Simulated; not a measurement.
# InPt3: one crystal by all-electron and frozen-core methods

Does the method matter for InPt3? The same cell, functional and mesh are run with LAPW, all electrons, PAW with frozen cores and datasets made for this crystal.

Computed with an electronic-structure code (DFT PBE, scalar-relativistic, unless a step's input says otherwise).

## 1. Starting point

It takes space group Pm-3m (No. 221, cubic). Conventional cell: a = 3.988 Å, b = 3.988 Å, c = 3.988 Å, α = 90.00°, β = 90.00°, γ = 90.00°. In (site symmetry m-3m) has 12 Pt at 2.82 Å as nearest neighbours. Around Pt (site symmetry 4/mmm) lie 4 In at 2.82 Å and 8 Pt at 2.82 Å.

Coordinates:

```cif
data_structure
_symmetry_space_group_name_H-M 'Pm-3m'
_symmetry_Int_Tables_number 221
_cell_length_a 3.9880
_cell_length_b 3.9880
_cell_length_c 3.9880
_cell_angle_alpha 90.000
_cell_angle_beta 90.000
_cell_angle_gamma 90.000
_cell_volume 63.43
loop_
_atom_site_label
_atom_site_type_symbol
_atom_site_symmetry_multiplicity
_atom_site_Wyckoff_symbol
_atom_site_fract_x
_atom_site_fract_y
_atom_site_fract_z
_atom_site_occupancy
In1 In 1 a 0.00000 0.00000 0.00000 1
Pt1 Pt 3 c 0.50000 0.50000 0.00000 1
```

The file gives the conventional cell by its symmetry; the runs use the cell typed in the input.

The geometry is a database entry used as it stands. It may stem from high pressure or temperature, or be incomplete, so it serves as a test cell.

Atoms are numbered in the order of the input: In1, Pt2, Pt3, Pt4.

## 2. LAPW, all electrons

The input, input.yaml:

```yaml
crystal:
  lattice:
    - [3.988, 0.0, 0.0]
    - [0.0, 3.988, 0.0]
    - [0.0, 0.0, 3.988]
  atoms:
    - { symbol: In, position: [0.0, 0.0, 0.0] }
    - { symbol: Pt, position: [0.5, 0.5, 0.0] }
    - { symbol: Pt, position: [0.0, 0.5, 0.5] }
    - { symbol: Pt, position: [0.5, 0.0, 0.5] }
kpoints:
  mp_grid: { grid: [9, 9, 9] }
  band_path:
    path:
      - [0.0, 0.0, 0.0]
      - [0.0, 0.5, 0.0]
      - [0.5, 0.5, 0.0]
      - [0.0, 0.0, 0.0]
      - [0.5, 0.5, 0.5]
      - [0.0, 0.5, 0.0]
      - [0.5, 0.5, 0.5]
      - [0.5, 0.5, 0.0]
    npoints: 8
scf:
  occupations: { method: fermi_dirac, width: 0.03 }
hamiltonian:
  xc: pbe
  pseudopotentials: { kind: all_electron, lapw: { basis_error: 0.001 } }
output:
  forces: true
  stress: true
  eigenvalues: true
  populations: true
  dos: { projected: true, de: 0.2, e_range: [-14, 8] }
```

What it wrote:

```text
In: projections on atomic orbitals take those of the free atom 1s2 2s2 2p6 3s2 3p6 3d10 4s2 4p6 4d10 5s2 5p1, of charge +0.00 (hamiltonian.pseudopotentials.projection_atoms)
Pt: projections on atomic orbitals take those of the free atom 1s2 2s2 2p6 3s2 3p6 3d10 4s2 4p6 4d10 4f14 5s2 5p6 5d9 6s1, of charge +0.00 (hamiltonian.pseudopotentials.projection_atoms)
LAPW: plane waves up to 8.258 Å⁻¹, error target 1.0e-3 eV per atom; small_component_spin mean_spin; In in spheres of 1.410 Å, 21 of its electrons in bands, Dirac shells []; Pt in spheres of 1.410 Å, 42 of its electrons in bands, Dirac shells []
Engine: dft
Pseudopotentials: kind: all_electron
Pseudopotential: In, LAPW, valence charge 21, Koelling and Harmon's equation, gaussian nucleus
Pseudopotential: Pt, LAPW, valence charge 42, Koelling and Harmon's equation, gaussian nucleus
Functional definition: PBE
  parameter kappa = 0.804
  parameter beta = 0.06672455060314922
  exchange = pbe_x(kappa = kappa, mu = beta*pi^2/3)
  correlation = pbe_c(beta = beta)
Crystal: 4 atoms, lattice volume = 63.426 Å³
Basis set: ecut = 259.847272309487 eV, 619 PW (Γ), exchange–correlation at level 2
Bands: 89, of which v1, the nominal top of the filled ones, is band 74 counted from 1 (73 counted from 0)
Symmetry: 48 space group operations
Space group: Pm-3m (ITA 221), of the structure as read, at distance tolerance 4.0e-5 Å
k-points: 35 of 729
Non-local potential: In, projectors of the file, none
Non-local potential: Pt, projectors of the file, none
Initial density: superposition of atomic densities (chi_scale 0.1, normalization cell, long waves kept (reshape's long-wave potential 0.00 eV rms))
Initial wavefunctions: plane waves of lowest kinetic energy (no species holds an atomic orbital)
Functional: x = pbe(κ = 0.804, μ = 0.2195149727645171), c = pbe(β = 0.06672455060314922)
iter 1 solved again at ethr=1.83e-4 eV; its pass at ethr=1.00e-1 eV (dr2=2.69e-1 eV) is discarded
SCF iter   1: F=—  HF=-1662920.290175 eV  |F-HF|=—  |Δ(HF+E_count)|=         —  Δρ=2.66e-2  dr2=2.70e-1  ethr=1.83e-4  ⟨swp⟩=2.9  Hψ=19518  notcnv=0
preconditioner: auto → Kerker (q_TF=auto, 3.139 Å⁻¹)  [metal: Δε(μ)=0.037 eV  Ē_g=15.914 eV  σ=0.030 eV  W_gap=0.28  n_scr=26 (ndim 8)  ℏωp=30.6 eV  f_vac=0.000  D(μ)=2.65/eV (n_scr^D=26)]
SCF iter   2: F=—  HF=-1662919.483547 eV  |F-HF|=—  |Δ(HF+E_count)|=   8.07e-1  Δρ=1.27e-2  dr2=2.33e-1  ethr=1.83e-4  ⟨swp⟩=3.0  Hψ=9701  notcnv=0
SCF iter   3: F=—  HF=-1662919.297030 eV  |F-HF|=—  |Δ(HF+E_count)|=   1.87e-1  Δρ=8.81e-3  dr2=6.26e-2  ethr=1.58e-4  ⟨swp⟩=2.0  Hψ=9316  notcnv=0
SCF iter   4: F=—  HF=-1662919.282696 eV  |F-HF|=—  |Δ(HF+E_count)|=         —  Δρ=4.99e-3  dr2=3.32e-2  ethr=4.26e-5  ⟨swp⟩=2.0  Hψ=9050  notcnv=0
the basis was enlarged: its passes take 1.2 MiB over the memory plan, 1 of 1 planned eigensolver slots
SCF iter   5: F=—  HF=-1662919.275752 eV  |F-HF|=—  |Δ(HF+E_count)|=   6.94e-3  Δρ=2.44e-3  dr2=8.43e-3  ethr=2.26e-5  ⟨swp⟩=2.0  Hψ=8948  notcnv=0
SCF iter   6: F=—  HF=-1662919.275872 eV  |F-HF|=—  |Δ(HF+E_count)|=   1.20e-4  Δρ=7.05e-4  dr2=8.49e-4  ethr=5.74e-6  ⟨swp⟩=2.0  Hψ=8983  notcnv=0
SCF iter   7: F=—  HF=-1662919.274511 eV  |F-HF|=—  |Δ(HF+E_count)|=   1.36e-3  Δρ=4.29e-4  dr2=1.09e-4  ethr=5.78e-7  ⟨swp⟩=2.0  Hψ=8985  notcnv=0
SCF iter   8: F=—  HF=-1662919.274533 eV  |F-HF|=—  |Δ(HF+E_count)|=   2.16e-5  Δρ=1.84e-4  dr2=3.67e-5  ethr=7.43e-8  ⟨swp⟩=2.0  Hψ=8986  notcnv=0
iter 9 solved again at ethr=1.63e-9 eV; its pass at ethr=2.50e-8 eV (dr2=2.40e-6 eV) is discarded
SCF iter   9: F=—  HF=-1662919.274524 eV  |F-HF|=—  |Δ(HF+E_count)|=   8.93e-6  Δρ=5.10e-5  dr2=2.40e-6  ethr=1.63e-9  ⟨swp⟩=2.0  Hψ=15310  notcnv=0
SCF iter  10: F=—  HF=-1662919.274524 eV  |F-HF|=—  |Δ(HF+E_count)|=   2.56e-7  Δρ=1.82e-5  dr2=1.97e-7  ethr=1.63e-9  ⟨swp⟩=2.0  Hψ=8985  notcnv=0
SCF iter  11: F=-1662919.274524 eV  HF=-1662919.274524 eV  |F-HF|=3.56e-8  |Δ(HF+E_count)|=   3.00e-8  Δρ=5.35e-6  dr2=2.27e-8  ethr=1.34e-10  ⟨swp⟩=2.0  Hψ=8985  notcnv=0
SCF 1 converged in 11 iterations: F = -1662919.274524 eV  dr2 = 2.27e-8
NSCF: frozen V_eff on 57 k-points
SCF converged after 11 iterations
Free energy (F): -1662919.274524 eV
Harris-Foulkes:  -1662919.274524 eV  (|F-HF|=3.56e-8)
Internal energy: -1662919.265349 eV  (E = F + TS)
E sigma→0 (E₀):  -1662919.269937 eV
Entropy (-TS):   -0.009174 eV (-2.294 meV/atom)
Fermi energy:    26.240902 eV
--- Per-component energies (eV) ---
  E_band       = -10491.206905
  E_kinetic    = 1874663.337251
  E_xc         = -33439.684119
  E_electrostatic = -3504142.918481  (all electrons and nuclei)
  E_smearing   = -0.009174  (= −TS)
  E_closure    = 0.000000  (closes the sum)
  E_atoms      = -1662897.079655  (free atoms, spherical and without spin; not in F)
  Σ components = -1662919.274524   (vs F -1662919.274524, Δ=0.00e0)
  Basis errors (estimates in eV, not in F): energy 2.0e-4 per atom: plane waves 1.6e-4 (1.2e-4 summed), levels above the bands 4.2e-241, relativity 6.8e-8, radial functions 3.8e-5, core shells 1.1e-7; eigenvalues (radial functions only) 5.6e-6; not estimated: angular momenta, meshes, grids; target (lapw.basis_error) 1.0e-3; muffin-tin radii In 1.410 Å, Pt 1.410 Å
--- Forces (eV/Å), atoms counted from 1 ---
  atom   1  In    -0.00000000    -0.00000000     0.00000000
  atom   2  Pt    -0.00000000     0.00000000    -0.00000000
  atom   3  Pt    -0.00000000     0.00000000    -0.00000000
  atom   4  Pt    -0.00000000    -0.00000000    -0.00000000
  max |Σ_I F_I| component: 2.45e-30 eV/Å
--- Stress (GPa, compression-positive) ---
       10.091777      -0.000000       0.000000
       -0.000000      10.091777       0.000000
        0.000000       0.000000      10.091777
  P = ⅓ Tr σ = 10.0918 GPa (100.918 kbar)
--- Band table (eV; the first three rows and the last of 35) ---
  k-point 0: bands = ["-276.7041", "-276.7041", "-276.7041", "-276.7041", "-276.7041", "-276.7041", "-276.6832", "-276.6832", "-276.6832", "-276.6741", "-276.6741", "-276.6741", "-276.6414", "-276.6414", "-276.6414", "-88.8228", "-71.9208", "-71.8947", "-71.8947", "-47.3207", "-47.3207", "-47.3207", "-40.4500", "-40.4500", "-40.4500", "-40.4450", "-40.4434", "-40.4434", "-40.4128", "-40.4128", "-40.4128", "-40.4122", "-40.4122", "-40.4122", "-40.4054", "-40.4054", "-40.4054", "-40.4050", "-40.4050", "-40.4050", "-40.3898", "-40.3898", "-40.3898", "-26.2892", "-26.2892", "-26.2892", "-26.1207", "-26.1207", "-26.1207", "-26.0223", "-26.0223", "-26.0223", "11.8391", "11.8391", "11.9016", "11.9016", "11.9016", "15.6552", "19.5403", "21.0343", "21.0343", "21.0343", "21.2248", "21.2248", "24.1976", "24.1976", "24.1976", "25.3973", "25.3973", "26.2571", "26.5674", "26.5674", "26.5674", "26.7518", "26.7518", "26.7518", "32.0071", "33.3520", "33.3520", "35.4929", "35.4929", "35.4929", "37.0577", "37.0577", "37.0577", "40.5469", "43.6718", "43.6718", "44.8127"]
  k-point 1: bands = ["-276.7041", "-276.7041", "-276.7041", "-276.7041", "-276.7041", "-276.7041", "-276.6832", "-276.6832", "-276.6832", "-276.6741", "-276.6741", "-276.6741", "-276.6414", "-276.6414", "-276.6414", "-88.8228", "-71.9201", "-71.8954", "-71.8947", "-47.3207", "-47.3207", "-47.3207", "-40.4500", "-40.4500", "-40.4500", "-40.4450", "-40.4434", "-40.4434", "-40.4128", "-40.4128", "-40.4128", "-40.4122", "-40.4122", "-40.4122", "-40.4054", "-40.4054", "-40.4054", "-40.4050", "-40.4050", "-40.4050", "-40.3898", "-40.3898", "-40.3898", "-26.2847", "-26.2847", "-26.2816", "-26.1220", "-26.1220", "-26.1211", "-26.0308", "-26.0257", "-26.0257", "11.8474", "11.8561", "11.9036", "11.9092", "11.9092", "15.8045", "19.6345", "21.0568", "21.0899", "21.0899", "21.1401", "21.3355", "23.9788", "23.9788", "24.1426", "25.1836", "25.3878", "25.9250", "25.9250", "25.9995", "26.1234", "26.7521", "27.6226", "27.6226", "32.0151", "33.3003", "33.7281", "35.5657", "35.5657", "35.9333", "36.6261", "37.0822", "37.0822", "40.7157", "43.6389", "44.5307", "44.6163"]
  k-point 2: bands = ["-276.7041", "-276.7041", "-276.7041", "-276.7041", "-276.7041", "-276.7041", "-276.6832", "-276.6832", "-276.6832", "-276.6741", "-276.6741", "-276.6741", "-276.6414", "-276.6414", "-276.6414", "-88.8228", "-71.9181", "-71.8973", "-71.8947", "-47.3207", "-47.3207", "-47.3207", "-40.4500", "-40.4500", "-40.4500", "-40.4448", "-40.4436", "-40.4434", "-40.4128", "-40.4127", "-40.4127", "-40.4123", "-40.4123", "-40.4122", "-40.4054", "-40.4054", "-40.4054", "-40.4051", "-40.4051", "-40.4050", "-40.3898", "-40.3898", "-40.3898", "-26.2723", "-26.2723", "-26.2595", "-26.1260", "-26.1260", "-26.1219", "-26.0551", "-26.0344", "-26.0344", "11.8683", "11.8993", "11.9088", "11.9286", "11.9286", "16.2459", "19.8721", "20.8553", "21.1171", "21.2421", "21.2421", "21.6566", "23.5432", "23.5432", "24.0014", "24.4425", "25.1700", "25.2750", "25.2750", "25.3250", "25.7736", "26.7531", "28.8204", "28.8204", "31.3675", "33.1629", "35.2033", "35.2495", "35.2495", "35.8355", "36.9330", "37.6454", "37.6454", "41.1784", "43.1657", "44.1189", "44.3622"]
  k-point 34: bands = ["-276.7041", "-276.7041", "-276.7041", "-276.7041", "-276.7041", "-276.7041", "-276.6832", "-276.6832", "-276.6832", "-276.6741", "-276.6741", "-276.6741", "-276.6414", "-276.6414", "-276.6414", "-88.8228", "-71.9039", "-71.9031", "-71.9031", "-47.3209", "-47.3209", "-47.3209", "-40.4509", "-40.4509", "-40.4480", "-40.4440", "-40.4439", "-40.4439", "-40.4135", "-40.4135", "-40.4135", "-40.4116", "-40.4116", "-40.4116", "-40.4057", "-40.4057", "-40.4057", "-40.4047", "-40.4047", "-40.4047", "-40.3908", "-40.3894", "-40.3894", "-26.3720", "-26.2532", "-26.2524", "-26.2524", "-26.0458", "-26.0458", "-26.0308", "-26.0308", "-26.0308", "11.8488", "11.8488", "11.8494", "12.0436", "12.0436", "18.4157", "20.3155", "20.4870", "20.4870", "22.6052", "22.6052", "22.7240", "23.3626", "23.7078", "23.7078", "24.3255", "24.3255", "24.5378", "24.9064", "24.9064", "25.8610", "26.3209", "26.4712", "26.4712", "29.6657", "30.5964", "30.5964", "31.1842", "39.9175", "39.9175", "39.9708", "40.4045", "41.9926", "42.1801", "42.1801", "43.9068", "43.9068"]
--- Löwdin populations: 4 sites ---
  site symbol       q [e]
     0     In     49.4163
     1     Pt     77.7372
     2     Pt     77.7372
     3     Pt     77.7372
  spilling = 0.001315 (of n_electrons = 283.000000)
```

It took 95 s on 1 thread, shared host.

In short: pressure 10.09 GPa; no gap.

Levels at the path's labelled points, in eV from the Fermi level:

```
point  band 70  band 71  band 72  band 73  band 74  band 75  band 76
    Γ     0.02     0.33     0.33     0.33     0.51     0.51     0.51
    X    -2.04    -2.04    -1.91    -0.75     0.51     4.11     5.84
    M    -2.37    -1.79    -1.62    -1.56    -0.53     1.52     1.52
    Γ     0.02     0.33     0.33     0.33     0.51     0.51     0.51
    R    -2.01    -1.53    -1.53    -0.31     0.07     0.07     0.07
    X    -2.04    -2.04    -1.91    -0.75     0.51     4.11     5.84
    R    -2.01    -1.53    -1.53    -0.31     0.07     0.07     0.07
    M    -2.37    -1.79    -1.62    -1.56    -0.53     1.52     1.52
```

States per cell in windows of 1 eV (zero at the Fermi level; grid of 0.20 eV, so sharp peaks spill over the borders):

```
from  to  total  Pt 5d  In 5p  Pt 6s
 -10  -9   0.31   0.01   0.04   0.17
  -9  -8   0.60   0.04   0.10   0.25
  -8  -7   1.05   0.32   0.11   0.20
  -7  -6   1.82   0.92   0.30   0.39
  -6  -5   2.68   1.92   0.34   0.36
  -5  -4   5.95   5.27   0.35   0.23
  -4  -3   5.70   5.05   0.41   0.13
  -3  -2   3.83   3.45   0.19   0.10
  -2  -1   7.30   6.80   0.12   0.24
  -1   0   3.48   2.85   0.13   0.16
   0   1   1.35   1.10   0.08   0.03
   1   2   1.27   0.67   0.39   0.13
   2   3   1.47   0.51   0.50   0.23
   3   4   1.16   0.24   0.33   0.29
   4   5   1.19   0.17   0.29   0.42
```

(Continued in part 2 of 2.)
